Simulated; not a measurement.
**WS2: rattled cells**

This session takes WS2 and sets out to see what random moves of the atoms cost.

Program: an electronic-structure code. Level of theory: DFT r2SCAN, scalar-relativistic, plane waves, PAW. These are calculated values, not measurements.

1 further run of the same task is left out (set aside as unsound or not needed). Runs told in other sessions of the task aren't counted.

### 1 Starting point

It takes space group P-6m2 (No. 187, hexagonal). The conventional cell has a = 3.181 Å, b = 3.181 Å, c = 16.951 Å, α = 90.00°, β = 90.00°, γ = 120.00°. W (site symmetry -6m2) is surrounded by 6 S at 2.41 Å. Around S (site symmetry 3m) lie 3 W at 2.41 Å.

Coordinates:

```cif
data_structure
_symmetry_space_group_name_H-M 'P-6m2'
_symmetry_Int_Tables_number 187
_cell_length_a 3.1811
_cell_length_b 3.1811
_cell_length_c 16.9507
_cell_angle_alpha 90.000
_cell_angle_beta 90.000
_cell_angle_gamma 120.000
_cell_volume 148.55
loop_
_atom_site_label
_atom_site_type_symbol
_atom_site_symmetry_multiplicity
_atom_site_Wyckoff_symbol
_atom_site_fract_x
_atom_site_fract_y
_atom_site_fract_z
_atom_site_occupancy
W1 W 1 c 0.33333 0.66667 0.00000 1
S1 S 2 i 0.66667 0.33333 0.90802 1
```

It goes back to an entry of the Materials Project, which need not be the stable form.

This cell was relaxed beforehand with the same method: volume 49.52 Å³/atom, gap on the mesh 1.90 eV.

### 2 Zero of the scan

Input file input.yaml:

```yaml
crystal:
  lattice:
    - [3.1810954022, 0.0, 0.0]
    - [-1.5905477011, 2.7549094302, 0.0]
    - [0.0, 0.0, 16.9507400035]
  atoms:
    - { symbol: W, position: [0.3333333333, 0.6666666667, 0.0] }
    - { symbol: S, position: [0.6666666667, 0.3333333333, 0.9080224902] }
    - { symbol: S, position: [0.6666666667, 0.3333333333, 0.0919775098] }
basis:
  ecutwfc: 500
kpoints:
  mp_grid: { grid: [12, 12, 2] }
hamiltonian:
  xc: r2scan
scf:
  occupations: { method: gaussian, width: 0.05 }
output:
  forces: true
  stress: true
  eigenvalues: true
```

Started as:

```sh
dft run input.yaml --threads 2 --pin off --max-ram 5120MiB --backend cpu --events-out ev --progress --plain --runs-dir out
```

Log, shortened:

```text
Warning: RAYON_NUM_THREADS=2 ignored (pool sized by the plan → 2); use --threads N
[...]
Pseudopotentials: kind: paw
Pseudopotential: W, paw, valence charge 14, recommended cutoff 500 eV (meta_gga), W.paw
Pseudopotential: S, paw, valence charge 6, recommended cutoff 500 eV (meta_gga), S.paw
Functional definition: r2SCAN
[...]
Crystal: 3 atoms, lattice volume = 148.550 Å³
Basis set: ecut = 500 eV, 3763 PW (Γ), exchange–correlation on 96×96×500 points (64 copies of the dense FFT grid, shifted against one another)
Bands: 17, of which v1, the nominal top of the filled ones, is band 13 counted from 1 (12 counted from 0)
Symmetry: 12 space group operations
Space group: P-6m2 (ITA 187), of the structure as read, at distance tolerance 5.3e-5 Å
k-points: 38 of 288 (time reversal used)
[...]
SCF iter   1: F=—  HF=-12211.542252 eV  |F-HF|=—  |Δ(HF+E_count)|=         —  Δρ=4.98e-3  dr2=3.63e-2  dr2_τ=8.55e-2  ethr=1.77e-3  ⟨swp⟩=9.0  Hψ=4587  notcnv=0
[...]
SCF iter   7: F=-12211.613754 eV  HF=-12211.613754 eV  |F-HF|=1.52e-8  |Δ(HF+E_count)|=   1.80e-6  Δρ=4.59e-6  dr2=2.74e-8  dr2_τ=2.93e-9  ethr=3.85e-10  ⟨swp⟩=10.0  Hψ=4186  notcnv=0
[...]
SCF converged after 7 iterations
Free energy (F): -12211.613754 eV
[...]
E sigma→0 (E₀):  -12211.613754 eV
Fermi energy:    1.074091 eV
[...]
--- Forces (eV/Å), atoms counted from 1 ---
  atom   1  W      0.00000000     0.00000000     0.00000000
  atom   2  S     -0.00000000    -0.00000000    -0.00092174
  atom   3  S      0.00000000     0.00000000     0.00092174
[...]
--- Stress (GPa, compression-positive) ---
        0.000398       0.000000       0.000000
       -0.000000       0.000398       0.000000
        0.000000       0.000000       0.003004
  P = ⅓ Tr σ = 0.0013 GPa (0.013 kbar)
--- Band table (eV; the first three rows and the last of 38) ---
  k-point 0: bands = ["-75.7690", "-39.4036", "-39.2481", "-39.2481", "-15.3836", "-13.6338", "-6.4998", "-2.9483", "-2.9483", "-2.0932", "-1.6598", "-1.6598", "0.1270", "3.2009", "3.2009", "3.3595", "3.3595"]
[...]
```

It took 4.9 s on 2 threads of Intel Xeon 6975P-C (Granite Rapids), shared host; peak memory 0.71 GiB.

Reference values: F = -12211.6138 eV; pressure 0.00 GPa; largest force 0.001 eV/Å; gap on the mesh 1.90 eV.

### 3 Setting up rattled cells

All atoms are moved at random with no net shift, in some cells together with a random strain.

### 4 rms move = 0.059 Å

Input file input.yaml:

```yaml
crystal:
  lattice:
    - [3.1810954022, 0.0, 0.0]
    - [-1.5905477011, 2.7549094302, 0.0]
    - [0.0, 0.0, 16.9507400035]
  atoms:
    - { symbol: W, position: [0.3349846901, 0.6812435446, 0.0030871539] }
    - { symbol: S, position: [0.6781548234, 0.331488116, 0.9050202056] }
    - { symbol: S, position: [0.6535271532, 0.3206016727, 0.0918926406] }
basis:
  ecutwfc: 500
kpoints:
  mp_grid: { grid: [12, 12, 2] }
hamiltonian:
  xc: r2scan
scf:
  occupations: { method: gaussian, width: 0.05 }
output:
  forces: true
  stress: true
  eigenvalues: true
```

Started as:

```sh
dft run input.yaml --threads 2 --pin off --max-ram 5120MiB --backend cpu --events-out ev --progress --plain --runs-dir out
```

Log, shortened:

```text
Warning: RAYON_NUM_THREADS=2 ignored (pool sized by the plan → 2); use --threads N
[...]
Pseudopotentials: kind: paw
Pseudopotential: W, paw, valence charge 14, recommended cutoff 500 eV (meta_gga), W.paw
Pseudopotential: S, paw, valence charge 6, recommended cutoff 500 eV (meta_gga), S.paw
Functional definition: r2SCAN
[...]
Crystal: 3 atoms, lattice volume = 148.550 Å³
Basis set: ecut = 500 eV, 3763 PW (Γ), exchange–correlation on 96×96×500 points (64 copies of the dense FFT grid, shifted against one another)
Bands: 17, of which v1, the nominal top of the filled ones, is band 13 counted from 1 (12 counted from 0)
Symmetry: 1 space group operations
Space group: P1 (ITA 1), of the structure as read, at distance tolerance 5.3e-5 Å
k-points: 148 of 288 (time reversal used)
[...]
SCF iter   1: F=—  HF=-12211.373821 eV  |F-HF|=—  |Δ(HF+E_count)|=         —  Δρ=4.87e-3  dr2=3.15e-2  dr2_τ=8.15e-2  ethr=1.77e-3  ⟨swp⟩=9.2  Hψ=18153  notcnv=0
[...]
SCF iter   8: F=-12211.445915 eV  HF=-12211.445915 eV  |F-HF|=1.32e-7  |Δ(HF+E_count)|=   2.03e-6  Δρ=9.06e-6  dr2=9.79e-8  dr2_τ=4.91e-9  ethr=3.85e-10  ⟨swp⟩=8.0  Hψ=17574  notcnv=0
[...]
SCF converged after 8 iterations
Free energy (F): -12211.445915 eV
[...]
E sigma→0 (E₀):  -12211.445915 eV
Fermi energy:    1.106116 eV
[...]
--- Forces (eV/Å), atoms counted from 1 ---
  atom   1  W      0.46457187    -1.32898511    -2.51591170
  atom   2  S     -0.46329072     0.37785816     1.57821774
  atom   3  S     -0.00127373     0.95111847     0.93769022
[...]
--- Stress (GPa, compression-positive) ---
       -0.671767       0.050673       0.828564
        0.050673       0.200116       0.866735
        0.828564       0.866735      -1.307290
  P = ⅓ Tr σ = -0.5930 GPa (-5.930 kbar)
--- Band table (eV; the first three rows and the last of 148) ---
  k-point 0: bands = ["-75.7818", "-39.4135", "-39.2553", "-39.2432", "-15.2887", "-13.6078", "-6.4493", "-2.9560", "-2.8869", "-2.1978", "-1.7004", "-1.1305", "0.1303", "2.7189", "3.0026", "3.5140", "3.7178"]
[...]
```

Run time: 19 s. Hardware: 2 threads of Intel Xeon 6975P-C (Granite Rapids), shared host; peak memory 0.93 GiB.

### 5 At rms move = 0.086 Å

Input file input.yaml:

```yaml
crystal:
  lattice:
    - [3.0193827009, 0.0698081506, -0.018935783]
    - [-1.4492357186, 2.6469446645, 0.001506142]
    - [-0.1009009456, -0.0489880152, 16.8025879254]
  atoms:
    - { symbol: W, position: [0.3290834628, 0.6375922525, 0.0002352191] }
    - { symbol: S, position: [0.6506508958, 0.3512289329, 0.9056794273] }
    - { symbol: S, position: [0.6869323081, 0.3445121479, 0.0940853536] }
basis:
  ecutwfc: 500
kpoints:
  mp_grid: { grid: [12, 12, 2] }
hamiltonian:
  xc: r2scan
scf:
  occupations: { method: gaussian, width: 0.05 }
output:
  forces: true
  stress: true
  eigenvalues: true
```

Started as:

```sh
dft run input.yaml --threads 2 --pin off --max-ram 5120MiB --backend cpu --events-out ev --progress --plain --runs-dir out
```

Log, shortened:

```text
[...]
SCF converged after 10 iterations
Free energy (F): -12211.111616 eV
[...]
E sigma→0 (E₀):  -12211.111616 eV
Fermi energy:    1.759410 eV
[...]
--- Forces (eV/Å), atoms counted from 1 ---
  atom   1  W     -1.71860991     3.03029519     0.13749415
  atom   2  S      1.42324194    -1.70170579    -0.93215183
  atom   3  S      0.29537505    -1.32858582     0.79477409
[...]
--- Stress (GPa, compression-positive) ---
        8.876992      -2.798736      -2.162499
       -2.798736       4.045975       0.722913
       -2.162499       0.722913       3.232879
  P = ⅓ Tr σ = 5.3853 GPa (53.853 kbar)
--- Band table (eV; the first three rows and the last of 148) ---
  k-point 0: bands = ["-74.9316", "-38.7178", "-38.3993", "-38.3378", "-15.2412", "-13.4546", "-6.3790", "-2.6336", "-2.0601", "-1.6151", "-1.1927", "-0.0985", "0.2777", "3.1754", "4.0519", "4.3333", "5.0339"]
[...]
```

Wall time 18 s (2 threads of Intel Xeon 6975P-C (Granite Rapids), shared host); peak memory 0.89 GiB.

### 6 Point rms move = 0.140 Å

Input file input.yaml:

```yaml
crystal:
  lattice:
    - [3.2279246668, 0.056006444, -0.0379795605]
    - [-1.5654593301, 2.7338081163, 0.0300899902]
    - [-0.2023773495, 0.0682987142, 17.7427447319]
  atoms:
    - { symbol: W, position: [0.3310157786, 0.6334388262, -0.0045298151] }
    - { symbol: S, position: [0.62825103, 0.3081866304, 0.9091629802] }
    - { symbol: S, position: [0.7073998581, 0.3917078768, 0.095366835] }
basis:
  ecutwfc: 500
kpoints:
  mp_grid: { grid: [12, 12, 2] }
hamiltonian:
  xc: r2scan
scf:
  occupations: { method: gaussian, width: 0.05 }
output:
  forces: true
  stress: true
  eigenvalues: true
  write_density: true
  write_potential: true
  elf: true
  volumetric_format: npy
```

Started as:

```sh
dft run input.yaml --threads 2 --pin off --max-ram 5120MiB --backend cpu --events-out ev --progress --plain --runs-dir out
```

Log, shortened:

```text
Warning: RAYON_NUM_THREADS=2 ignored (pool sized by the plan → 2); use --threads N
[...]
Pseudopotentials: kind: paw
Pseudopotential: W, paw, valence charge 14, recommended cutoff 500 eV (meta_gga), W.paw
Pseudopotential: S, paw, valence charge 6, recommended cutoff 500 eV (meta_gga), S.paw
Functional definition: r2SCAN
[...]
Crystal: 3 atoms, lattice volume = 158.103 Å³
Basis set: ecut = 500 eV, 3983 PW (Γ), exchange–correlation on 96×96×540 points (64 copies of the dense FFT grid, shifted against one another)
Bands: 17, of which v1, the nominal top of the filled ones, is band 13 counted from 1 (12 counted from 0)
Symmetry: 1 space group operations
Space group: P1 (ITA 1), of the structure as read, at distance tolerance 5.4e-5 Å
k-points: 148 of 288 (time reversal used)
[...]
SCF iter   1: F=—  HF=-12210.863389 eV  |F-HF|=—  |Δ(HF+E_count)|=         —  Δρ=4.46e-3  dr2=1.55e-2  dr2_τ=6.66e-2  ethr=1.77e-3  ⟨swp⟩=9.1  Hψ=17828  notcnv=0
[...]
SCF iter   8: F=-12210.932606 eV  HF=-12210.932605 eV  |F-HF|=7.65e-7  |Δ(HF+E_count)|=   4.39e-6  Δρ=1.02e-5  dr2=8.33e-8  dr2_τ=8.75e-9  ethr=3.85e-10  ⟨swp⟩=13.4  Hψ=26616  notcnv=0
[...]
WARN: The output density's exchange-correlation potential varies sharply where the density is thin. Do not read a vacuum level from v_tot or v_xc, or from such a field of the output density. On a cell that repeats whose density bears no net charge and no dipole along the vacuum's axis use [...]
SCF converged after 8 iterations
Free energy (F): -12210.932606 eV
[...]
E sigma→0 (E₀):  -12210.932606 eV
Fermi energy:    0.614080 eV
[...]
--- Forces (eV/Å), atoms counted from 1 ---
  atom   1  W     -1.31157908     1.68567176     2.86026021
  atom   2  S      1.02103492    -0.27501904    -0.16344875
  atom   3  S      0.29045694    -1.41063753    -2.69689511
[...]
--- Stress (GPa, compression-positive) ---
       -2.315494      -1.544676      -1.041727
       -1.544676      -1.433360      -2.094463
       -1.041727      -2.094463      -4.586170
  P = ⅓ Tr σ = -2.7783 GPa (-27.783 kbar)
--- Band table (eV; the first three rows and the last of 148) ---
  k-point 0: bands = ["-76.2382", "-39.8457", "-39.7063", "-39.6450", "-15.3109", "-13.8325", "-6.5863", "-3.3116", "-2.8969", "-2.6704", "-1.8001", "-0.8072", "-0.2825", "1.6601", "2.3197", "2.9954", "3.6473"]
[...]
```

Wall time 26 s (2 threads of Intel Xeon 6975P-C (Granite Rapids), shared host); peak memory 0.96 GiB.

Density in a lattice plane of the grid's cell (edges 3.23 and 17.74 Å, at 0.308 of the third edge), which holds S.

Ten even steps from '0' (0.00 e/Å³) to '9' (1.05 e/Å³):
```
324896
215949
001341
000000
000000
000000
000000
000000
000000
000000
000000
000000
000000
000000
000000
000000
000243
313959
223675
495212
```
Columns run along the first of these edges and rows up along the second, over one cell in 6 and 20 even steps from the bottom left corner. Atoms in the plane (fractional): S at (0.63, 0.91).

ELF in the same plane.

Values, 12 rows by 6 columns:
```
0.60 0.21 0.77 0.47 0.06 0.79
0.11 0.02 0.52 0.86 0.89 0.75
0.00 0.00 0.01 0.03 0.04 0.01
0.00 0.00 0.00 0.00 0.00 0.00
0.00 0.00 0.00 0.00 0.00 0.00
0.00 0.00 0.00 0.00 0.00 0.00
0.00 0.00 0.00 0.00 0.00 0.00
0.00 0.00 0.00 0.00 0.00 0.00
0.00 0.00 0.00 0.02 0.04 0.03
0.37 0.02 0.28 0.80 0.88 0.82
0.69 0.15 0.66 0.73 0.19 0.74
0.23 0.44 0.25 0.17 0.15 0.16
```
Columns run along the first of these edges and rows up along the second, over one cell in 6 and 12 even steps from the bottom left corner. Atoms in the plane (fractional): S at (0.63, 0.91).

Both are smooth fields of the valence electrons: close to the nuclei they are not physical.

Outside the cores ELF peaks at 0.95 beside S, off the lines to its neighbours, 1.0 Å from S; 0.87 on the S–W line, 0.8 Å from S; 0.56 between the atoms, 1.8 Å from W.

### 7 rms move = 0.188 Å

Input file input.yaml:

```yaml
crystal:
  lattice:
    - [3.1810954022, 0.0, 0.0]
    - [-1.5905477011, 2.7549094302, 0.0]
    - [0.0, 0.0, 16.9507400035]
  atoms:
    - { symbol: W, position: [0.3562265726, 0.703421943, -0.00610757] }
    - { symbol: S, position: [0.622676151, 0.2460312639, 0.9092266052] }
    - { symbol: S, position: [0.6877639431, 0.3838801264, 0.0968809647] }
basis:
  ecutwfc: 500
kpoints:
  mp_grid: { grid: [12, 12, 2] }
hamiltonian:
  xc: r2scan
scf:
  occupations: { method: gaussian, width: 0.05 }
output:
  forces: true
  stress: true
  eigenvalues: true
```

Started as:

```sh
dft run input.yaml --threads 2 --pin off --max-ram 5120MiB --backend cpu --events-out ev --progress --plain --runs-dir out
```

Log, shortened:

```text
[...]
SCF converged after 9 iterations
Free energy (F): -12210.256924 eV
[...]
E sigma→0 (E₀):  -12210.256924 eV
Fermi energy:    1.152995 eV
[...]
--- Forces (eV/Å), atoms counted from 1 ---
  atom   1  W     -0.35742596    -5.65166000     7.10445645
  atom   2  S      0.12534266     5.95542494    -4.64854090
  atom   3  S      0.23208032    -0.30379557    -2.45586604
[...]
--- Stress (GPa, compression-positive) ---
       -1.052717      -0.138656       0.242955
       -0.138656       4.531090      -9.790237
        0.242955      -9.790236       2.571398
  P = ⅓ Tr σ = 2.0166 GPa (20.166 kbar)
--- Band table (eV; the first three rows and the last of 148) ---
  k-point 0: bands = ["-75.7419", "-39.4870", "-39.2750", "-39.1910", "-15.3290", "-13.5419", "-6.4995", "-3.5305", "-3.2003", "-2.3974", "-1.4829", "-0.5924", "0.4638", "2.2221", "2.4674", "3.7262", "3.8253"]
[...]
```

Run time: 22 s. Hardware: 2 threads of Intel Xeon 6975P-C (Granite Rapids), shared host; peak memory 0.91 GiB.

### 8 Point rms move = 0.021 Å

Input file input.yaml:

```yaml
crystal:
  lattice:
    - [3.2959969949, 0.1071695109, 0.0185125072]
    - [-1.5551869785, 2.5524829019, -0.0307068409]
    - [0.0986454845, -0.1319837681, 17.7535918027]
  atoms:
    - { symbol: W, position: [0.3395384198, 0.6679768381, -0.0010763698] }
    - { symbol: S, position: [0.6664203245, 0.3310478203, 0.9086779704] }
    - { symbol: S, position: [0.6607079224, 0.3343086749, 0.0923983994] }
basis:
  ecutwfc: 500
kpoints:
  mp_grid: { grid: [12, 12, 2] }
hamiltonian:
  xc: r2scan
scf:
  occupations: { method: gaussian, width: 0.05 }
output:
  forces: true
  stress: true
  eigenvalues: true
  write_density: true
  write_potential: true
  elf: true
  volumetric_format: npy
```

Started as:

```sh
dft run input.yaml --threads 2 --pin off --max-ram 5120MiB --backend cpu --events-out ev --progress --plain --runs-dir out
```

Log, shortened:

```text
Warning: RAYON_NUM_THREADS=2 ignored (pool sized by the plan → 2); use --threads N
[...]
Pseudopotentials: kind: paw
Pseudopotential: W, paw, valence charge 14, recommended cutoff 500 eV (meta_gga), W.paw
Pseudopotential: S, paw, valence charge 6, recommended cutoff 500 eV (meta_gga), S.paw
Functional definition: r2SCAN
[...]
Crystal: 3 atoms, lattice volume = 152.305 Å³
Basis set: ecut = 500 eV, 3851 PW (Γ), exchange–correlation on 100×96×540 points (64 copies of the dense FFT grid, shifted against one another)
Bands: 17, of which v1, the nominal top of the filled ones, is band 13 counted from 1 (12 counted from 0)
Symmetry: 1 space group operations
Space group: P1 (ITA 1), of the structure as read, at distance tolerance 5.3e-5 Å
k-points: 148 of 288 (time reversal used)
[...]
SCF iter   1: F=—  HF=-12211.185290 eV  |F-HF|=—  |Δ(HF+E_count)|=         —  Δρ=4.93e-3  dr2=2.32e-2  dr2_τ=7.78e-2  ethr=1.77e-3  ⟨swp⟩=9.4  Hψ=18159  notcnv=0
[...]
SCF iter   9: F=-12211.261174 eV  HF=-12211.261174 eV  |F-HF|=1.57e-8  |Δ(HF+E_count)|=   5.44e-7  Δρ=5.28e-6  dr2=4.21e-8  dr2_τ=3.78e-9  ethr=3.85e-10  ⟨swp⟩=12.9  Hψ=26782  notcnv=0
[...]
WARN: The output density's exchange-correlation potential varies sharply where the density is thin. Do not read a vacuum level from v_tot or v_xc, or from such a field of the output density. On a cell that repeats whose density bears no net charge and no dipole along the vacuum's axis use [...]
SCF converged after 9 iterations
Free energy (F): -12211.261174 eV
[...]
E sigma→0 (E₀):  -12211.261174 eV
Fermi energy:    1.052420 eV
[...]
--- Forces (eV/Å), atoms counted from 1 ---
  atom   1  W     -0.63654864    -0.52375130     0.79073033
  atom   2  S      0.43919843     0.10486824     0.70674075
  atom   3  S      0.19734113     0.41886259    -1.49773849
[...]
--- Stress (GPa, compression-positive) ---
       -2.665508      -2.912772      -0.386820
       -2.912772       4.056278       0.503027
       -0.386820       0.503027      -3.811991
  P = ⅓ Tr σ = -0.8071 GPa (-8.071 kbar)
--- Band table (eV; the first three rows and the last of 148) ---
  k-point 0: bands = ["-75.8428", "-39.5010", "-39.3712", "-39.1482", "-15.3433", "-13.8588", "-6.5923", "-3.3424", "-2.5863", "-1.7798", "-1.4653", "-1.0685", "-0.3795", "2.4585", "2.7515", "3.6326", "3.8845"]
[...]
```

Wall time 26 s (2 threads of Intel Xeon 6975P-C (Granite Rapids), shared host); peak memory 0.93 GiB.

Density in a lattice plane of the grid's cell (edges 3.30 and 17.75 Å, at 0.331 of the third edge), which holds S.

Ten even steps from ' ' (0.00 e/Å³) to '@' (1.21 e/Å³):
```
--::--**##**
::  ::%%::%%
      ::--::
            
            
            
            
            
            
            
            
            
            
            
            
            
      ::--::
::  --%%::%%
::..--**##++
--@@++::....
```
Columns run along the first of these edges and rows up along the second, over one cell in 6 and 20 even steps from the bottom left corner. Atoms in the plane (fractional): S at (0.67, 0.91), S at (0.66, 0.09).

ELF in the same plane.

Values, 12 rows by 6 columns:
```
0.72 0.15 0.68 0.68 0.02 0.71
0.33 0.01 0.28 0.81 0.90 0.82
0.00 0.00 0.00 0.02 0.04 0.02
0.00 0.00 0.00 0.00 0.00 0.00
0.00 0.00 0.00 0.00 0.00 0.00
0.00 0.00 0.00 0.00 0.00 0.00
0.00 0.00 0.00 0.00 0.00 0.00
0.00 0.00 0.00 0.00 0.00 0.00
0.00 0.00 0.00 0.02 0.04 0.02
0.26 0.01 0.37 0.83 0.90 0.81
0.70 0.14 0.70 0.65 0.03 0.74
0.20 0.49 0.29 0.17 0.15 0.16
```
Columns run along the first of these edges and rows up along the second, over one cell in 6 and 12 even steps from the bottom left corner. Atoms in the plane (fractional): S at (0.67, 0.91), S at (0.66, 0.09).

Both are smooth fields of the valence electrons: close to the nuclei they are not physical.

The highest ELF values outside the cores: 0.95 beside S, off the lines to its neighbours, 1.0 Å from S; 0.88 on the S–W line, 0.8 Å from S; 0.87 in the shell around S, 0.8 Å from S.

### 9 Results of the scan

The scan, with free energies counted from the undisturbed cell:

| rms move (Å) | ΔE (meV/atom) | largest force (eV/Å) | shortest distance (Å) | pressure (GPa) | gap on the mesh (eV) |
| --- | --- | --- | --- | --- | --- |
| 0.000 | 0.0 | 0.00 | 2.41 | 0.0 | 1.90 |
| 0.021 | 117.5 | 1.57 | 2.38 | -0.8 | 1.88 |
| 0.059 | 55.9 | 2.88 | 2.32 | -0.6 | 1.95 |
| 0.086 | 167.4 | 3.49 | 2.24 | 5.4 | 1.97 |
| 0.140 | 227.0 | 3.57 | 2.32 | -2.8 | 1.58 |
| 0.188 | 452.3 | 9.09 | 2.07 | 2.0 | 1.38 |

### 10 What came out

| quantity | value |
| --- | --- |
| costliest cell | 452.3 meV/atom at an rms move of 0.188 Å |

The cost runs from 55.9 to 452.3 meV/atom. Energy over the square of the rms move lies between 11.6 and 269.1 eV/Å² per atom; a harmonic solid under isotropic random moves would keep it roughly constant, while strain and close contacts change it. The gap on the mesh stays between 1.38 and 1.97 eV. These runs have no spin-orbit coupling; with W it would split and shift bands. The cell holds empty space of several Å, a single layer or slab in vacuum, so volume, pressure and the long edge depend on that space.
